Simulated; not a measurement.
# Mo(CH)(OH)3 (CH4MoO3): single points with varied inputs

How do the results and run time of Mo(CH)(OH)3 (CH4MoO3) respond when the settings are drawn wide?

The runs use an electronic-structure code, Gaussian basis; the settings change from run to run.

1 further run of the same task is left out (set aside as unsound or not needed). Runs told in other sessions of the task aren't counted.

### 1 The geometry

The structure was relaxed beforehand with r2SCAN-D4/def2-SVP. Mo takes a core potential in def2 sets; no spin-orbit term is included.

9 atoms, charge 0, spin multiplicity 1.

Atoms are counted from 1 here; the program's logs count them from 0.

Bond lengths: Mo1–C2 1.726 Å, Mo1–O4 1.885 Å, Mo1–O6 1.885 Å, Mo1–O8 1.885 Å, C2–H3 1.096 Å, O4–H5 0.966 Å, O6–H7 0.966 Å, O8–H9 0.966 Å. Angles: C2–Mo1–O4 106.0°, C2–Mo1–O6 106.0°, C2–Mo1–O8 106.0°, O4–Mo1–O6 112.7°, O4–Mo1–O8 112.7°, O6–Mo1–O8 112.7°, Mo1–C2–H3 180.0°, Mo1–O4–H5 123.1°, Mo1–O6–H7 123.1°, Mo1–O8–H9 123.1°.

### 2 wPBEh/def2-SVP

Set apart from the defaults: atoms shaken by 0.03 Å, a point charge of 2.00 e beside it.

File in.yaml:

```yaml
crystal:
  periodic: [false, false, false]
  atoms:
    - {symbol: Mo, position_ang: [-0.033983, -0.038238, -0.396504]}
    - {symbol: C, position_ang: [0.053991, -0.047817, 1.363396]}
    - {symbol: H, position_ang: [0.042001, 0.004524, 2.406002]}
    - {symbol: O, position_ang: [1.808683, 0.442344, -0.940820]}
    - {symbol: H, position_ang: [2.432494, 0.591421, -0.285977]}
    - {symbol: O, position_ang: [-1.279407, 1.345462, -0.843379]}
    - {symbol: H, position_ang: [-1.771967, 1.810414, -0.239804]}
    - {symbol: O, position_ang: [-0.507955, -1.733216, -0.884625]}
    - {symbol: H, position_ang: [-0.722372, -2.433849, -0.200060]}
basis:
  gaussian: {orbitals: def2-SVP, point_charges: [{charge: 2.00, position_ang: [6.143, -0.247, 0.755]}]}
hamiltonian: {xc: {name: wPBEh}}
scf: {omitted_lower_state_checks: [starts]}
output: {forces: true}
```

Started as:

```sh
dft run in.yaml --threads 4 --pin off --events-out ev --progress --plain --max-ram 3916MiB
```

The log of the run (excerpt; [...] marks lines left out):

```text
Functional definition: wPBEh
  name "wPBEh"
  cite "Heyd, Scuseria & Ernzerhof, J. Chem. Phys. 118, 8207 (2003) doi:10.1063/1.1564060"
  cite "Krukau, Vydrov, Izmaylov & Scuseria, J. Chem. Phys. 125, 224106 (2006) doi:10.1063/1.2404663"
  cite "Heyd & Scuseria, J. Chem. Phys. 120, 7274 (2004) doi:10.1063/1.1668634"
  cite "Ernzerhof & Perdew, J. Chem. Phys. 109, 3313 (1998) doi:10.1063/1.476928"
  cite "Perdew, Burke & Ernzerhof, Phys. Rev. Lett. 77, 3865 (1996) doi:10.1103/PhysRevLett.77.3865"
  parent pbe
[...]
1065 factors; integrals over basis functions are off by at most 1.4e-3 eV
95 factors; integrals over basis functions are off by at most 5.3e-7 eV
[...]
mean field -9087.24528925 eV, -333.9501048237 hartree, gradient 3.5e-5 eV, S^2 0.000000; 0 other end points of the search recorded, 0 dependent functions left out
[...]
reference -9087.24536269 eV, -333.9501075229 hartree; 24, 24 occupied and 83, 83 virtual orbitals, 1065 factors
Total energy: -9087.24536269 eV, -333.9501075229 hartree
Atom 0 at    -0.033983    -0.038238    -0.396504 Å, force     0.862140     2.657354     1.721860 eV/Å
Atom 1 at     0.053991    -0.047817     1.363396 Å, force    -0.112213    -0.050379    -4.224720 eV/Å
Atom 2 at     0.042001     0.004524     2.406002 Å, force    -0.094704     0.032917     2.128113 eV/Å
Atom 3 at     1.808683     0.442344    -0.940820 Å, force    -2.555213    -1.017577    -1.720986 eV/Å
Atom 4 at     2.432494     0.591421    -0.285977 Å, force     1.418403     0.618514     2.035544 eV/Å
Atom 5 at    -1.279407     1.345462    -0.843379 Å, force     2.925021    -3.156620    -2.078317 eV/Å
Atom 6 at    -1.771967     1.810414    -0.239804 Å, force    -2.063461     1.983692     2.450711 eV/Å
Atom 7 at    -0.507955    -1.733216    -0.884625 Å, force    -0.596227    -2.090152     1.108914 eV/Å
Atom 8 at    -0.722372    -2.433849    -0.200060 Å, force     0.255179     1.039285    -1.323436 eV/Å
Dipole moment:    -0.583401    -0.155774     0.562713 e Å
Checks for a lower state left out: starts
```

Wall time 1.8 s (4 threads of Arm Neoverse V2, shared host).

Largest force 4.779 eV/Å, dipole 3.96 D.

### 3 PBEsol/def2-SVP

File in.yaml:

```yaml
crystal:
  periodic: [false, false, false]
  atoms:
    - {symbol: Mo, position_ang: [-0.005535, -0.000990, -0.368843]}
    - {symbol: C, position_ang: [0.020681, 0.003504, 1.356917]}
    - {symbol: H, position_ang: [0.037339, 0.006266, 2.453074]}
    - {symbol: O, position_ang: [1.742368, 0.441175, -0.917524]}
    - {symbol: H, position_ang: [2.460053, 0.622187, -0.296990]}
    - {symbol: O, position_ang: [-1.275693, 1.296637, -0.873585]}
    - {symbol: H, position_ang: [-1.774946, 1.822187, -0.235282]}
    - {symbol: O, position_ang: [-0.507246, -1.745050, -0.877328]}
    - {symbol: H, position_ang: [-0.697022, -2.445918, -0.240430]}
basis:
  gaussian: {orbitals: def2-SVP}
hamiltonian: {xc: {name: PBEsol}}
output: {forces: true}
```

Launched as before.

The log of the run (excerpt; [...] marks lines left out):

```text
Functional definition: PBEsol
  name "PBEsol"
  cite "Perdew et al., Phys. Rev. Lett. 100, 136406 (2008) doi:10.1103/PhysRevLett.100.136406"
  cite "Perdew, Burke & Ernzerhof, Phys. Rev. Lett. 77, 3865 (1996) doi:10.1103/PhysRevLett.77.3865"
  parent pbesol
[...]
1122 factors; their error is unknown
[...]
mean field -9061.17757960 eV, -332.9921341637 hartree, gradient 6.9e-5 eV, S^2 0.000000; 0 other end points of the search recorded, 0 dependent functions left out
[...]
reference -9061.17765144 eV, -332.9921368035 hartree; 24, 24 occupied and 83, 83 virtual orbitals, 1122 factors
Total energy: -9061.17765144 eV, -332.9921368035 hartree
Atom 0 at    -0.005535    -0.000990    -0.368843 Å, force    -0.008409    -0.002585    -0.414971 eV/Å
Atom 1 at     0.020681     0.003504     1.356917 Å, force     0.000225     0.000035    -0.023124 eV/Å
Atom 2 at     0.037339     0.006266     2.453074 Å, force     0.004563     0.000916     0.302728 eV/Å
Atom 3 at     1.742368     0.441175    -0.917524 Å, force    -0.447937    -0.112442    -0.275128 eV/Å
Atom 4 at     2.460053     0.622187    -0.296990 Å, force     0.345555     0.086764     0.321982 eV/Å
Atom 5 at    -1.275693     1.296637    -0.873585 Å, force     0.315625    -0.329617    -0.286842 eV/Å
Atom 6 at    -1.774946     1.822187    -0.235282 Å, force    -0.239808     0.252764     0.330784 eV/Å
Atom 7 at    -0.507246    -1.745050    -0.877328 Å, force     0.120986     0.441756    -0.285723 eV/Å
Atom 8 at    -0.697022    -2.445918    -0.240430 Å, force    -0.090799    -0.337591     0.330295 eV/Å
Dipole moment:     0.007639     0.001575     0.501513 e Å
```

Run time: 1.1 s. Hardware: 4 threads of Arm Neoverse V2, shared host.

Largest force 0.540 eV/Å, dipole 2.41 D.

### 4 PBE-QIDH/def2-mTZVPP

Options: multiplicity 3, atoms shaken by 0.15 Å.

File in.yaml:

```yaml
crystal:
  periodic: [false, false, false]
  atoms:
    - {symbol: Mo, position_ang: [-0.046277, -0.264378, -0.158581]}
    - {symbol: C, position_ang: [-0.327253, 0.016680, 1.694885]}
    - {symbol: H, position_ang: [0.233090, -0.038715, 2.429324]}
    - {symbol: O, position_ang: [1.739052, 0.469764, -0.858170]}
    - {symbol: H, position_ang: [2.354995, 0.755118, -0.535542]}
    - {symbol: O, position_ang: [-1.260058, 1.291012, -0.961868]}
    - {symbol: H, position_ang: [-1.585520, 1.760094, -0.402965]}
    - {symbol: O, position_ang: [-0.624050, -1.742939, -0.840635]}
    - {symbol: H, position_ang: [-0.747056, -2.567660, -0.543246]}
basis:
  gaussian: {orbitals: def2-mTZVPP}
magnetization: {spin_polarized: true, initial_magnetization: 2}
hamiltonian: {xc: {name: PBE-QIDH}}
scf: {omitted_lower_state_checks: [starts]}
output: {forces: true}
```

The command is unchanged.

The log of the run (excerpt; [...] marks lines left out):

```text
Functional definition: PBE-QIDH
  name "PBE-QIDH"
  cite "Brémond, Sancho-García, Pérez-Jiménez & Adamo, J. Chem. Phys. 141, 031101 (2014) doi:10.1063/1.4890314"
  cite "Perdew, Burke & Ernzerhof, Phys. Rev. Lett. 77, 3865 (1996) doi:10.1103/PhysRevLett.77.3865"
[...]
1392 factors; integrals over basis functions are off by at most 1.1e-3 eV
[...]
mean field -9070.29720649 eV, -333.3272742702 hartree, gradient 2.9e-6 eV, S^2 2.470144; 0 other end points of the search recorded, 0 dependent functions left out
4 core orbitals not correlated: weight in the atoms' cores, before any rotation towards them, 1.000 or more for the frozen orbitals, at most 0.000 for the correlated occupied ones
reference -9070.29722653 eV, -333.3272750066 hartree; 21, 19 occupied and 119, 121 virtual orbitals, 1392 factors
second order -32.44213259 eV of doubles, -0.00000000 eV of singles
[...]
Total energy: -9081.11127073 eV, -333.7246838008 hartree
Atom 0 at    -0.046277    -0.264378    -0.158581 Å, force     1.976218     9.434555     0.742631 eV/Å
Atom 1 at    -0.327253     0.016680     1.694885 Å, force    -4.528673    -1.115284    -8.735079 eV/Å
Atom 2 at     0.233090    -0.038715     2.429324 Å, force     5.020378     0.293142     8.048660 eV/Å
Atom 3 at     1.739052     0.469764    -0.858170 Å, force   -22.152638   -10.262012    -9.947053 eV/Å
Atom 4 at     2.354995     0.755118    -0.535542 Å, force    19.619773     8.813336    10.726847 eV/Å
Atom 5 at    -1.260058     1.291012    -0.961868 Å, force     7.967885   -11.084010    -9.778449 eV/Å
Atom 6 at    -1.585520     1.760094    -0.402965 Å, force    -6.249526     8.989757    10.875443 eV/Å
Atom 7 at    -0.624050    -1.742939    -0.840635 Å, force    -0.920073    -0.132396    -3.649849 eV/Å
Atom 8 at    -0.747056    -2.567660    -0.543246 Å, force    -0.733344    -4.937088     1.716851 eV/Å
Dipole moment:     0.163270    -0.730597     0.699271 e Å
Checks for a lower state left out: starts
```

Wall time 20 s (4 threads of Arm Neoverse V2, shared host); peak memory 0.89 GiB.

Largest force 26.363 eV/Å, dipole 4.92 D, ⟨S²⟩ 2.470. The spin excess of 0.47 shows a contaminated determinant.

### 5 CAM-B3LYP/def2-TZVP

This run has charge -1, multiplicity 2.

File in.yaml:

```yaml
crystal:
  periodic: [false, false, false]
  atoms:
    - {symbol: Mo, position_ang: [-0.005535, -0.000990, -0.368843]}
    - {symbol: C, position_ang: [0.020681, 0.003504, 1.356917]}
    - {symbol: H, position_ang: [0.037339, 0.006266, 2.453074]}
    - {symbol: O, position_ang: [1.742368, 0.441175, -0.917524]}
    - {symbol: H, position_ang: [2.460053, 0.622187, -0.296990]}
    - {symbol: O, position_ang: [-1.275693, 1.296637, -0.873585]}
    - {symbol: H, position_ang: [-1.774946, 1.822187, -0.235282]}
    - {symbol: O, position_ang: [-0.507246, -1.745050, -0.877328]}
    - {symbol: H, position_ang: [-0.697022, -2.445918, -0.240430]}
basis:
  gaussian: {orbitals: def2-TZVP}
total_charge: -1
magnetization: {spin_polarized: true, initial_magnetization: 1}
hamiltonian: {xc: {name: CAM-B3LYP}}
scf: {omitted_lower_state_checks: [starts]}
```

The command is unchanged.

The log of the run (excerpt; [...] marks lines left out):

```text
Functional definition: CAM-B3LYP
  name "CAM-B3LYP"
  cite "Yanai, Tew & Handy, Chem. Phys. Lett. 393, 51 (2004) doi:10.1016/j.cplett.2004.06.011"
  cite "Iikura, Tsuneda, Yanai & Hirao, J. Chem. Phys. 115, 3540 (2001) doi:10.1063/1.1383587"
  cite "Becke, Phys. Rev. A 38, 3098 (1988) doi:10.1103/PhysRevA.38.3098"
  cite "Lee, Yang & Parr, Phys. Rev. B 37, 785 (1988) doi:10.1103/PhysRevB.37.785"
  cite "Vosko, Wilk & Nusair, Can. J. Phys. 58, 1200 (1980) doi:10.1139/p80-159"
[...]
  # Exact exchange under (alpha + beta erf(omega r))/r, Becke's under what is left of 1/r.
[...]
1180 factors; their error is unknown
302 factors; integrals over basis functions are off by at most 1.2e-5 eV
[...]
mean field -9099.95633958 eV, -334.4172273078 hartree, gradient 4.7e-6 eV, S^2 0.756987; 0 other end points of the search recorded, 0 dependent functions left out
reference -9099.95649931 eV, -334.4172331774 hartree; 25, 24 occupied and 163, 164 virtual orbitals, 1180 factors
Total energy: -9099.95649931 eV, -334.4172331774 hartree
Checks for a lower state left out: starts
```

It took 17 s on 4 threads of Arm Neoverse V2, shared host; peak memory 0.84 GiB.

⟨S²⟩ 0.757.

### 6 All runs side by side

| level | charge | multiplicity | geometry | functions | energy (eV) | time |
| --- | --- | --- | --- | --- | --- | --- |
| wPBEh/def2-SVP | 0 | 1 | shaken, point charge | 107 | -9087.245 | 1.8 s |
| PBEsol/def2-SVP | 0 | 1 | relaxed | 107 | -9061.178 | 1.1 s |
| PBE-QIDH/def2-mTZVPP | 0 | 3 | shaken | 144 | -9081.111 | 20 s |
| CAM-B3LYP/def2-TZVP | -1 | 2 | relaxed | 188 | -9099.956 | 17 s |

### 7 Outcome

| quantity | value |
| --- | --- |
| runs | 4 |
| quickest | PBEsol/def2-SVP, 1.1 s |
| slowest | PBE-QIDH/def2-mTZVPP, 20 s |

What this shows: The runs differ in state or geometry as well as level, so their energies can't be set against each other. Run time spans a factor of 17, from PBEsol/def2-SVP to PBE-QIDH/def2-mTZVPP. The jobs differ in tasks and options as well as level. At the r2SCAN-D4/def2-SVP geometry and in the same state, the sound runs without point charges leave forces up to 0.54 eV/Å (PBEsol/def2-SVP).
